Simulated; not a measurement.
**SnO₂: a line through a two-coordinate scan**

Computed with an electronic-structure code (DFT PBE+D3(BJ), scalar-relativistic, plane waves, PAW, unless a step's input says otherwise).

**1. The starting structure**

Symmetry: P6_3/mmc, No. 194, hexagonal system. Conventional cell: a = 3.211 Å, b = 3.211 Å, c = 10.333 Å, α = 90.00°, β = 90.00°, γ = 120.00°. Around Sn (site symmetry -3m) lie 6 O at 2.11 Å. O (site symmetry 3m) has 3 Sn at 2.11 Å as nearest neighbours.

Coordinates:

```
CELL_PARAMETERS angstrom
3.21118 0.00000 0.00000
-1.60559 2.78096 0.00000
0.00000 0.00000 10.33306
ATOMIC_POSITIONS crystal
Sn 0.00000 0.00000 0.50000
Sn 0.00000 0.00000 0.00000
O 0.66667 0.33333 0.40179
O 0.66667 0.33333 0.09821
O 0.33333 0.66667 0.59821
O 0.33333 0.66667 0.90179
```

It goes back to a database entry, which need not be the stable form.

It is the result of an earlier relaxation at this level (volume 15.38 Å³/atom; gap on the mesh: 2.08 eV).

**2. Plan of the line**

Atoms count from 1 in the order of the input.

The energy is mapped over a free internal coordinate and the cell.

The axes are (1) shift of O3 along [0 0 1], its symmetry partners moved as symmetry demands (measured in the relaxed cell): 11 values from −0.25 Å; (2) c/a of the conventional cell at fixed volume: 11 values from 2.800 to 3.636.

Nothing else is relaxed (all other coordinates fixed). Energies count from the relaxed crystal. Points are written as (first, second).

**3. The run at (0.25 Å, 2.800)**

The input, input.yaml:

```yaml
crystal:
  lattice:
    - [3.363767367, 0.0, 0.0]
    - [-1.6818836835, 2.9131079923, 0.0]
    - [0.0, 0.0, 9.416866744]
  atoms:
    - { symbol: Sn, position: [0.0, 0.0, 0.5] }
    - { symbol: Sn, position: [0.0, 0.0, 0.0] }
    - { symbol: O, position: [0.6666666667, 0.3333333333, 0.4259843176] }
    - { symbol: O, position: [0.6666666667, 0.3333333333, 0.0740156824] }
    - { symbol: O, position: [0.3333333333, 0.6666666667, 0.5740156824] }
    - { symbol: O, position: [0.3333333333, 0.6666666667, 0.9259843176] }
basis:
  ecutwfc: 520.0
kpoints:
  mp_grid: { grid: [12, 12, 4] }
hamiltonian:
  xc: pbe
  dispersion: d3bj
scf:
  occupations: { method: gaussian, width: 0.05 }
output:
  forces: true
  stress: true
  eigenvalues: true
```

Started as:

```sh
$ dft run input.yaml --threads 1 --pin off --max-ram 2048MiB --backend cpu --events-out ev --progress --plain --runs-dir out
```

What time and memory should one allow on 1 thread of AMD EPYC 9R45 (Zen 5), shared host?

About 3.3 s, with a peak of 0.52 GiB.
